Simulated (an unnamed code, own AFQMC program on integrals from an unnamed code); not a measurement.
**TiGe (singlet): quantum Monte Carlo beside coupled cluster at distance Ti1–Ge2 = 2.262 Å, def2-SVP**

How near does AFQMC come to the top of the ladder for TiGe (singlet)?

Computed with the unnamed code, Gaussian basis, and an in-house AFQMC program on its integrals; all values are calculated. Level: def2-SVP, frozen cores.

To be run: PBE (unrestricted); r2SCAN (unrestricted); PBE0 (unrestricted); B3LYP (unrestricted); wB97M-V (unrestricted); B2PLYP (unrestricted); CCSD(T) on RHF; Phaseless AFQMC, single-determinant trial on RHF; Free-projection AFQMC, CISD trial on RHF; UHF; CCSD(T) on UHF; Phaseless AFQMC, CISD trial on UHF; Phaseless AFQMC, single-determinant trial on UHF.

21 further runs of the same task are left out: 21 that didn't finish. Runs told in other sessions of the task aren't counted.

**1. What is computed**

The geometry derives from a PBE0/def2-TZVP stationary point (not a proven minimum). One bond is set to the value named and the two fragments are kept rigid. No spin-orbit coupling is included. The filled d shell of Ge may be among the frozen orbitals whatever the setting's name suggests.

2 atoms, charge 0, spin multiplicity 1.

Atoms are counted from 1 here; the program's logs count them from 0.

Bond lengths: Ti1–Ge2 2.262 Å.

**2. PBE (unrestricted)**

The input, in.yaml:

```yaml
crystal:
  periodic: [false, false, false]
  atoms:
    - {symbol: Ti, position_ang: [0.000000, 0.000000, 0.000000]}
    - {symbol: Ge, position_ang: [0.000000, 0.000000, 2.262198]}
basis:
  gaussian: {orbitals: def2-SVP}
magnetization: {spin_polarized: true, initial_magnetization: 0}
hamiltonian: {xc: {name: PBE}}
output: {orbitals: {seedname: orbitals}}
```

Command:

```bash
> dft run in.yaml --threads 1 --pin off --events-out ev --progress --plain --max-ram 1382MiB
```

What it wrote:

```text
Functional definition: PBE
  name "PBE"
  cite "Perdew, Burke & Ernzerhof, Phys. Rev. Lett. 77, 3865 (1996) doi:10.1103/PhysRevLett.77.3865"
  parent pbe
  parameter kappa = 0.804
  parameter beta = 0.06672455060314922
  exchange = pbe_x(kappa = kappa, mu = beta*pi^2/3)
  correlation = pbe_c(beta = beta)
731 factors; their error is unknown
mean field evaluation 1: about -79583.1830 eV, gradient 6.6e1 eV
mean field evaluation 2: about -79504.4441 eV, gradient 1.1e2 eV
mean field evaluation 4: about -79543.4077 eV, gradient 7.0e1 eV
mean field evaluation 8: about -79604.8448 eV, gradient 1.6e-1 eV
mean field evaluation 16: about -79604.8152 eV, gradient 1.3e0 eV
mean field evaluation 32: about -79604.8422 eV, gradient 1.1e0 eV
mean field evaluation 64: about -79580.3384 eV, gradient 9.9e1 eV
mean field evaluation 96: about -79595.3369 eV, gradient 4.0e1 eV
mean field evaluation 128: about -79541.2379 eV, gradient 1.0e2 eV
mean field evaluation 160: about -79604.8181 eV, gradient 1.1e0 eV
mean field evaluation 192: about -79604.7865 eV, gradient 1.5e-1 eV
mean field evaluation 224: about -79604.7225 eV, gradient 8.3e-1 eV
mean field evaluation 256: about -79604.5528 eV, gradient 4.6e-1 eV
mean field evaluation 288: about -79604.3540 eV, gradient 1.5e0 eV
mean field evaluation 320: about -79604.7309 eV, gradient 1.2e0 eV
mean field evaluation 352: about -79603.4348 eV, gradient 4.1e0 eV
mean field -79604.87181148 eV, -2925.4250809517 hartree, gradient 7.9e-6 eV, S^2 0.776386; 27 other end points of the search recorded, 0 dependent functions left out
reference -79604.87184799 eV, -2925.4250822936 hartree; 27, 27 occupied and 36, 36 virtual orbitals, 731 factors
Total energy: -79604.87184799 eV, -2925.4250822936 hartree
```

Wall time 50 s (1 thread of AMD EPYC 7R13 (Zen 3), shared host).

From the report: ⟨S²⟩ of the determinant 0.776 (pure singlet: 0.00). The determinant of PBE (⟨S²⟩ 0.78) is far from a pure spin state, so its energy mixes those of several spin states; that is harmless only where they are near-degenerate.

**3. r2SCAN (unrestricted)**

Edit in.yaml of step 2 so:

```diff
@@ -8,3 +8,2 @@
 magnetization: {spin_polarized: true, initial_magnetization: 0}
-hamiltonian: {xc: {name: PBE}}
-output: {orbitals: {seedname: orbitals}}
+hamiltonian: {xc: {name: r2SCAN}}
```

The command is unchanged.

What it wrote (excerpt; [...] marks lines left out):

```text
Functional definition: r2SCAN
  name "r2SCAN"
  cite "Furness, Kaplan, Ning, Perdew & Sun, J. Phys. Chem. Lett. 11, 8208 (2020) doi:10.1021/acs.jpclett.0c02405"
  cite "Furness, Kaplan, Ning, Perdew & Sun, J. Phys. Chem. Lett. 11, 9248 (2020) doi:10.1021/acs.jpclett.0c03077"
  parent r2scan
[...]
731 factors; their error is unknown
[...]
mean field -79618.31346720 eV, -2925.9190526886 hartree, gradient 2.0e-6 eV, S^2 1.666890; 32 other end points of the search recorded, 0 dependent functions left out
reference -79618.31348893 eV, -2925.9190534869 hartree; 27, 27 occupied and 36, 36 virtual orbitals, 731 factors
Total energy: -79618.31348893 eV, -2925.9190534869 hartree
```

Wall time 3.9 min (1 thread of AMD EPYC 7R13 (Zen 3), shared host).

From the report: ⟨S²⟩ of the determinant 1.667 (pure singlet: 0.00). The determinant of r2SCAN (⟨S²⟩ 1.67) is far from a pure spin state, so its energy mixes those of several spin states; that is harmless only where they are near-degenerate.

**4. PBE0 (unrestricted)**

Edit in.yaml of step 3 so:

```diff
@@ -8,2 +8,3 @@
 magnetization: {spin_polarized: true, initial_magnetization: 0}
-hamiltonian: {xc: {name: r2SCAN}}
+hamiltonian: {xc: {name: PBE0}}
+output: {orbitals: {seedname: orbitals}}
```

The command is unchanged.

What it wrote (excerpt; [...] marks lines left out):

```text
Functional definition: PBE0
  name "PBE0"
  cite "Adamo & Barone, J. Chem. Phys. 110, 6158 (1999) doi:10.1063/1.478522"
  cite "Perdew, Burke & Ernzerhof, Phys. Rev. Lett. 77, 3865 (1996) doi:10.1103/PhysRevLett.77.3865"
  parent pbe
[...]
666 factors; integrals over basis functions are off by at most 6.4e-4 eV
[...]
mean field -79606.59946756 eV, -2925.4885711415 hartree, gradient 7.9e-6 eV, S^2 1.713707; 19 other end points of the search recorded, 0 dependent functions left out
reference -79606.59950124 eV, -2925.4885723794 hartree; 27, 27 occupied and 36, 36 virtual orbitals, 666 factors
Total energy: -79606.59950124 eV, -2925.4885723794 hartree
```

It took 61 s on 1 thread of AMD EPYC 7R13 (Zen 3), shared host.

From the report: ⟨S²⟩ of the determinant 1.714 (pure singlet: 0.00). The determinant of PBE0 (⟨S²⟩ 1.71) is far from a pure spin state, so its energy mixes those of several spin states; that is harmless only where they are near-degenerate.

**5. B3LYP (unrestricted)**

Edit in.yaml of step 4 so:

```diff
@@ -8,3 +8,2 @@
 magnetization: {spin_polarized: true, initial_magnetization: 0}
-hamiltonian: {xc: {name: PBE0}}
-output: {orbitals: {seedname: orbitals}}
+hamiltonian: {xc: {name: B3LYP}}
```

Launched as before.

What it wrote (excerpt; [...] marks lines left out):

```text
Functional definition: B3LYP
  name "B3LYP"
  cite "Stephens, Devlin, Chabalowski & Frisch, J. Phys. Chem. 98, 11623 (1994) doi:10.1021/j100096a001"
  cite "Becke, Phys. Rev. A 38, 3098 (1988) doi:10.1103/PhysRevA.38.3098"
  cite "Lee, Yang & Parr, Phys. Rev. B 37, 785 (1988) doi:10.1103/PhysRevB.37.785"
  cite "Vosko, Wilk & Nusair, Can. J. Phys. 58, 1200 (1980) doi:10.1139/p80-159"
[...]
666 factors; integrals over basis functions are off by at most 6.4e-4 eV
[...]
mean field -79620.89465520 eV, -2926.0139095979 hartree, gradient 7.0e-6 eV, S^2 1.297162; 18 other end points of the search recorded, 0 dependent functions left out
reference -79620.89484560 eV, -2926.0139165948 hartree; 27, 27 occupied and 36, 36 virtual orbitals, 666 factors
Total energy: -79620.89484560 eV, -2926.0139165948 hartree
```

It took 73 s on 1 thread of AMD EPYC 7R13 (Zen 3), shared host.

From the report: ⟨S²⟩ of the determinant 1.297 (pure singlet: 0.00). The determinant of B3LYP (⟨S²⟩ 1.30) is far from a pure spin state, so its energy mixes those of several spin states; that is harmless only where they are near-degenerate.

**6. wB97M-V (unrestricted)**

Edit in.yaml of step 5 so:

```diff
@@ -8,2 +8,3 @@
 magnetization: {spin_polarized: true, initial_magnetization: 0}
-hamiltonian: {xc: {name: B3LYP}}
+hamiltonian: {xc: {name: wB97M-V}}
+output: {orbitals: {seedname: orbitals}}
```

Same command.

What it wrote (excerpt; [...] marks lines left out):

```text
Functional definition: wB97M-V
  name "wB97M-V"
  cite "Mardirossian & Head-Gordon, J. Chem. Phys. 144, 214110 (2016) doi:10.1063/1.4952647"
  cite "Becke, J. Chem. Phys. 107, 8554 (1997) doi:10.1063/1.475007"
  cite "Vydrov & Van Voorhis, J. Chem. Phys. 133, 244103 (2010) doi:10.1063/1.3521275"
  # Of w^i u^j: cxij and so on, Table III.
[...]
  gx(w, u) = 1 - cx + cx01*u + cx10*w
  gss(w, u) = css00 + css04*u^4 + css10*w + css20*w^2 + css43*w^4*u^3
  gos(w, u) = cos00 + cos10*w + (cos20 + cos21*u)*w^2 + (cos60 + cos61*u)*w^6
[...]
      + integral(e_c_pw_mod_opposite_spin*gos(b97_w_opposite, b97_u_opposite)) + vv10(b, c)
666 factors; integrals over basis functions are off by at most 6.4e-4 eV
146 factors; integrals over basis functions are off by at most 2.3e-4 eV
[...]
mean field -79614.36717386 eV, -2925.7740290830 hartree, gradient 4.1e-6 eV, S^2 1.466617; 14 other end points of the search recorded, 0 dependent functions left out
reference -79614.36721654 eV, -2925.7740306514 hartree; 27, 27 occupied and 36, 36 virtual orbitals, 666 factors
Total energy: -79614.36721654 eV, -2925.7740306514 hartree
```

Run time: 3.8 min. Hardware: 1 thread of AMD EPYC 7R13 (Zen 3), shared host; peak memory 0.39 GiB.

From the report: ⟨S²⟩ of the determinant 1.467 (pure singlet: 0.00). The determinant of wB97M-V (⟨S²⟩ 1.47) is far from a pure spin state, so its energy mixes those of several spin states; that is harmless only where they are near-degenerate.

**7. B2PLYP (unrestricted)**

Edit in.yaml of step 6 so:

```diff
@@ -8,3 +8,3 @@
 magnetization: {spin_polarized: true, initial_magnetization: 0}
-hamiltonian: {xc: {name: wB97M-V}}
-output: {orbitals: {seedname: orbitals}}
+hamiltonian: {xc: {name: B2PLYP}}
+correlation: {electrons: outside_noble_gas}
```

Same command.

What it wrote (excerpt; [...] marks lines left out):

```text
Functional definition: B2PLYP
  name "B2PLYP"
  cite "Grimme, J. Chem. Phys. 124, 034108 (2006) doi:10.1063/1.2148954"
  cite "Becke, Phys. Rev. A 38, 3098 (1988) doi:10.1103/PhysRevA.38.3098"
  cite "Lee, Yang & Parr, Phys. Rev. B 37, 785 (1988) doi:10.1103/PhysRevB.37.785"
[...]
666 factors; integrals over basis functions are off by at most 6.4e-4 eV
[...]
mean field -79599.67500062 eV, -2925.2341016753 hartree, gradient 2.4e-6 eV, S^2 2.219371; 17 other end points of the search recorded, 0 dependent functions left out
23 core orbitals not correlated: weight in the atoms' cores, before any rotation towards them, 0.999 or more for the frozen orbitals, at most 0.001 for the correlated occupied ones
reference -79599.67512255 eV, -2925.2341061561 hartree; 4, 4 occupied and 36, 36 virtual orbitals, 666 factors
second order -3.58116137 eV of doubles, -0.00000000 eV of singles
Total energy: -79600.64203612 eV, -2925.2696395745 hartree
```

Run time: 71 s. Hardware: 1 thread of AMD EPYC 7R13 (Zen 3), shared host; peak memory 0.25 GiB.

From the report: ⟨S²⟩ of the determinant 2.219 (pure singlet: 0.00). The determinant of B2PLYP (⟨S²⟩ 2.22) is far from a pure spin state, so its energy mixes those of several spin states; that is harmless only where they are near-degenerate.

**8. CCSD(T) on RHF**

The input, in.yaml:

```yaml
crystal:
  periodic: [false, false, false]
  atoms:
    - {symbol: Ti, position_ang: [0.000000, 0.000000, 0.000000]}
    - {symbol: Ge, position_ang: [0.000000, 0.000000, 2.262198]}
basis:
  gaussian: {orbitals: def2-SVP}
magnetization: {spin_polarized: false}
correlation: {method: ccsd_t, electrons: outside_noble_gas, hamiltonian_folder: ham}
```

Same command.

What it wrote (excerpt; [...] marks lines left out):

```text
Functional definition: HF
  name "HF"
  cite "Fock, Z. Phys. 61, 126 (1930) doi:10.1007/BF01340294"
  parent pbe
[...]
666 factors; integrals over basis functions are off by at most 6.4e-4 eV
[...]
mean field -79544.89518753 eV, -2923.2209806751 hartree, gradient 2.8e-6 eV, S^2 0.000000; 25 other end points of the search recorded, 0 dependent functions left out; unrestricted orbitals would lower it
[...]
determinant -79544.89518753 eV, -2923.2209806751 hartree, with singles and doubles -79551.18137185 eV, -2923.4519936880 hartree
determinant -79544.71372373 eV, -2923.2143120037 hartree, with singles and doubles -79549.87711224 eV, -2923.4040630316 hartree
determinant -79544.41765276 eV, -2923.2034315962 hartree, with singles and doubles -79551.10563327 eV, -2923.4492103467 hartree
determinant -79543.83400601 eV, -2923.1819829737 hartree, with singles and doubles -79548.34852845 eV, -2923.3478886134 hartree
[...]
determinant -79544.41765276 eV, -2923.2034315962 hartree, with singles and doubles -79551.10563247 eV, -2923.4492103170 hartree
determinant -79544.41765276 eV, -2923.2034315962 hartree, with singles and doubles -79551.12940866 eV, -2923.4500840762 hartree
unrestricted determinant -79548.42988459 eV, -2923.3508783964 hartree, S^2 2.6802
23 core orbitals not correlated: weight in the atoms' cores, before any rotation towards them, 0.999 or more for the frozen orbitals, at most 0.001 for the correlated occupied ones
reference -79544.41765276 eV, -2923.2034315962 hartree; 4, 4 occupied and 36, 36 virtual orbitals, 666 factors
second order -7.04534782 eV of doubles, -0.00000000 eV of singles
cycle   1  -6.71175214 eV  change    4.8e-6 eV  update   3.7e-6
perturbative correction -0.70255840 eV, -0.0258185449 hartree
WARN: the results are in doubt because among natural orbitals full CI differs from the method by -0.163 eV
Total energy: -79551.83196330 eV, -2923.4759024829 hartree
In doubt: among natural orbitals full CI differs from the method by -0.163 eV
```

Run time: 88 s. Hardware: 1 thread of AMD EPYC 7R13 (Zen 3), shared host.

From the report: correlation -7.4143 eV; T1 0.062; largest double amplitude 0.22. The program marks this result as in doubt; its last lines say why.

This run also writes the integrals to the folder ham.

**9. Phaseless AFQMC, single-determinant trial on RHF**

It reads the integrals that the CCSD(T) run on this determinant wrote.

Command:

```bash
> afqmc ham --method phaseless --trial hf --walkers 120 --populations 1 --least-time 40 --time-step 0.005 --steps-per-block 20 --equilibration-blocks 160 --max-blocks 600 --target-error 0.00102 --factor-cut 1e-05 --seed 1529 --taylor-order 6
```

What it wrote:

```text
orbitals 40  electrons 4 4  factors 361 of 666
reference energy -2923.20343160 Eh
CCSD correlation -0.24665218 Eh in 21 cycles, weight of the determinant in the CISD state 0.7127
energy of the start -2923.203431 Eh
 block  time / (1/Eh)  mean weight  energy / Eh
     1     0.100  0.9996  -2923.230138
     2     0.200  1.0016  -2923.259104
     3     0.300  1.0014  -2923.274675
     4     0.400  1.0007  -2923.294928
     5     0.500  1.0018  -2923.300543
     6     0.600  1.0006  -2923.322482
     7     0.700  1.0006  -2923.335881
     8     0.800  0.9994  -2923.343162
     9     0.900  1.0010  -2923.363012
    10     1.000  1.0011  -2923.375922
    20     2.000  0.9990  -2923.419126
    39     3.900  1.0008  -2923.429788
    58     5.800  0.9994  -2923.448283
    77     7.700  1.0005  -2923.425144
    96     9.600  0.9970  -2923.434154
   115    11.500  0.9991  -2923.508172
   134    13.400  0.9998  -2923.431824
   153    15.300  0.9990  -2923.435161
   172    17.200  0.9992  -2923.479527
   191    19.100  1.0011  -2923.468976
   210    21.000  0.9998  -2923.449810
   229    22.900  0.9991  -2923.445052
   248    24.800  0.9993  -2923.497707
   267    26.700  1.0007  -2923.453353
   286    28.600  1.0014  -2923.438697
   305    30.500  0.9998  -2923.455938
   324    32.400  1.0009  -2923.469731
   343    34.300  0.9972  -2923.423577
   362    36.200  1.0008  -2923.448478
   381    38.100  1.0002  -2923.426391
   400    40.000  0.9932  -2923.398985
   419    41.900  0.9995  -2923.415434
   438    43.800  1.0003  -2923.450080
   457    45.700  1.0004  -2923.431079
   476    47.600  0.9999  -2923.408431
   495    49.500  1.0000  -2923.391214
   514    51.400  0.9997  -2923.408986
   533    53.300  1.0010  -2923.450388
   552    55.200  1.0026  -2923.523526
   571    57.100  1.0010  -2923.370617
   590    59.000  1.0005  -2923.454408
   609    60.900  1.0002  -2923.439625
   628    62.800  1.0022  -2923.421407
   647    64.700  0.9987  -2923.441850
   666    66.600  0.9872  -2923.496061
   685    68.500  0.9992  -2923.420633
   704    70.400  1.0007  -2923.502812
   723    72.300  0.9983  -2923.431713
   742    74.200  0.9992  -2923.476165
blocks merged  error / Eh  count
     1  0.001489  600
     2  0.001945  300
     4  0.002515  150
     8  0.002922  75
    16  0.003614  37
    32  0.003228  18
    64  0.004366  9
energy -2923.448229 +/- 0.003614 Eh
```

Energy -79551.0789 ± 0.0983 eV. The run doesn't count as converged. Caveats: constraint bias not in the error; error above the target; large difference.

**10. Free-projection AFQMC, CISD trial on RHF**

It reads the integrals that the CCSD(T) run on this determinant wrote.

Command:

```bash
> afqmc ham --method free --trial cisd --walkers 60 --time-step 0.03 --max-blocks 80 --target-error 0.00034 --factor-cut 1e-05 --seed 8668 --times 0,0.3,0.6,1.2,1.8,2.4,3.6,4.8,6 --taylor-order 8
```

What it wrote:

```text
orbitals 40  electrons 4 4  factors 361 of 666
reference energy -2923.20343160 Eh
CCSD correlation -0.24665218 Eh in 21 cycles, weight of the determinant in the CISD state 0.7127
repeat  energy at the last time / Eh  error
    10  -2923.474007  0.006082
    20  -2923.477261  0.004404
    30  -2923.480259  0.003926
    40  -2923.480993  0.003728
    50  -2923.481476  0.003852
    60  -2923.482534  0.003548
    70  -2923.482146  0.003202
    80  -2923.481157  0.002948
time / (1/Eh)  energy / Eh  error  mean overlap
  0.00  -2923.449535  0.000964  1.4044
  0.30  -2923.459333  0.001029  1.4115
  0.60  -2923.465270  0.001152  1.4066
  1.20  -2923.472840  0.001288  1.4060
  1.80  -2923.473473  0.001217  1.4607
  2.40  -2923.477878  0.001459  1.4674
  3.60  -2923.478019  0.001778  1.5277
  4.80  -2923.481358  0.002054  1.5515
  6.00  -2923.481157  0.002948  1.6692
energy -2923.481157 +/- 0.002948 Eh
```

Energy -79551.9749 ± 0.0802 eV. The run doesn't count as converged. Caveats: remainder of the start not in the error; error above the target; large difference.

**11. UHF**

The input, in.yaml:

```yaml
crystal:
  periodic: [false, false, false]
  atoms:
    - {symbol: Ti, position_ang: [0.000000, 0.000000, 0.000000]}
    - {symbol: Ge, position_ang: [0.000000, 0.000000, 2.262198]}
basis:
  gaussian: {orbitals: def2-SVP}
magnetization: {spin_polarized: true, initial_magnetization: 0}
hamiltonian: {xc: hf}
output: {orbitals: {seedname: orbitals}}
```

Command:

```bash
> dft run in.yaml --threads 1 --pin off --events-out ev --progress --plain --max-ram 1382MiB
```

What it wrote (excerpt; [...] marks lines left out):

```text
Functional definition: HF
  name "HF"
  cite "Fock, Z. Phys. 61, 126 (1930) doi:10.1007/BF01340294"
  parent pbe
[...]
666 factors; integrals over basis functions are off by at most 6.4e-4 eV
[...]
mean field -79548.42988461 eV, -2923.3508783969 hartree, gradient 6.3e-6 eV, S^2 2.680169; 23 other end points of the search recorded, 0 dependent functions left out
reference -79548.42988461 eV, -2923.3508783969 hartree; 27, 27 occupied and 36, 36 virtual orbitals, 666 factors
Total energy: -79548.42988461 eV, -2923.3508783969 hartree
```

Wall time 56 s (1 thread of AMD EPYC 7R13 (Zen 3), shared host).

From the report: ⟨S²⟩ of the determinant 2.680 (pure singlet: 0.00). The determinant of HF (⟨S²⟩ 2.68) is far from a pure spin state, so its energy mixes those of several spin states; that is harmless only where they are near-degenerate.

**12. CCSD(T) on UHF**

Edit in.yaml of step 11 so:

```diff
@@ -8,3 +8,2 @@
 magnetization: {spin_polarized: true, initial_magnetization: 0}
-hamiltonian: {xc: hf}
-output: {orbitals: {seedname: orbitals}}
+correlation: {method: ccsd_t, electrons: outside_noble_gas, hamiltonian_folder: ham}
```

Launched as before.

What it wrote (excerpt; [...] marks lines left out):

```text
Functional definition: HF
  name "HF"
  cite "Fock, Z. Phys. 61, 126 (1930) doi:10.1007/BF01340294"
  parent pbe
[...]
666 factors; integrals over basis functions are off by at most 6.4e-4 eV
[...]
mean field -79548.42988459 eV, -2923.3508783964 hartree, gradient 7.7e-6 eV, S^2 2.680169; 55 other end points of the search recorded, 0 dependent functions left out
determinant -79548.42988459 eV, -2923.3508783964 hartree, with singles and doubles -79551.35230702 eV, -2923.4582754398 hartree
determinant -79548.38890519 eV, -2923.3493724311 hartree, with singles and doubles -79551.31391735 eV, -2923.4568646453 hartree
determinant -79548.31041708 eV, -2923.3464880464 hartree, with singles and doubles -79551.25024047 eV, -2923.4545245631 hartree
determinant -79548.18391824 eV, -2923.3418392995 hartree, with singles and doubles -79551.34232849 eV, -2923.4579087355 hartree
[...]
determinant -79547.78407804 eV, -2923.3271454434 hartree, with singles and doubles -79551.29838310 eV, -2923.4562937724 hartree
determinant -79547.64996951 eV, -2923.3222170458 hartree, with singles and doubles -79551.19750298 eV, -2923.4525864963 hartree
determinant -79544.89518753 eV, -2923.2209806751 hartree, with singles and doubles -79551.20913792 eV, -2923.4530140724 hartree
23 core orbitals not correlated: weight in the atoms' cores, before any rotation towards them, 0.998 or more for the frozen orbitals, at most 0.001 for the correlated occupied ones
reference -79548.18391824 eV, -2923.3418392995 hartree; 4, 4 occupied and 36, 36 virtual orbitals, 666 factors
second order -2.20500082 eV of doubles, -0.00000000 eV of singles
cycle   1  -3.27175356 eV  change   -1.3e-6 eV  update   4.2e-6
perturbative correction -0.23010738 eV, -0.0084562901 hartree
WARN: the results are in doubt because among natural orbitals full CI differs from the method by -0.217 eV
Total energy: -79551.68577917 eV, -2923.4705303150 hartree
In doubt: among natural orbitals full CI differs from the method by -0.217 eV
```

It took 6 min on 1 thread of AMD EPYC 7R13 (Zen 3), shared host.

From the report: ⟨S²⟩ of the determinant 2.580 (pure singlet: 0.00); correlation -3.5019 eV; T1 0.091; largest double amplitude 0.20. The determinant of CCSD(T) (⟨S²⟩ 2.58) is far from a pure spin state, so its energy mixes those of several spin states; high orders of coupled cluster remove much of that, low ones don't. The program marks this result as in doubt; its last lines say why.

This run also writes the integrals to the folder ham.

[end of part 1 of 2]
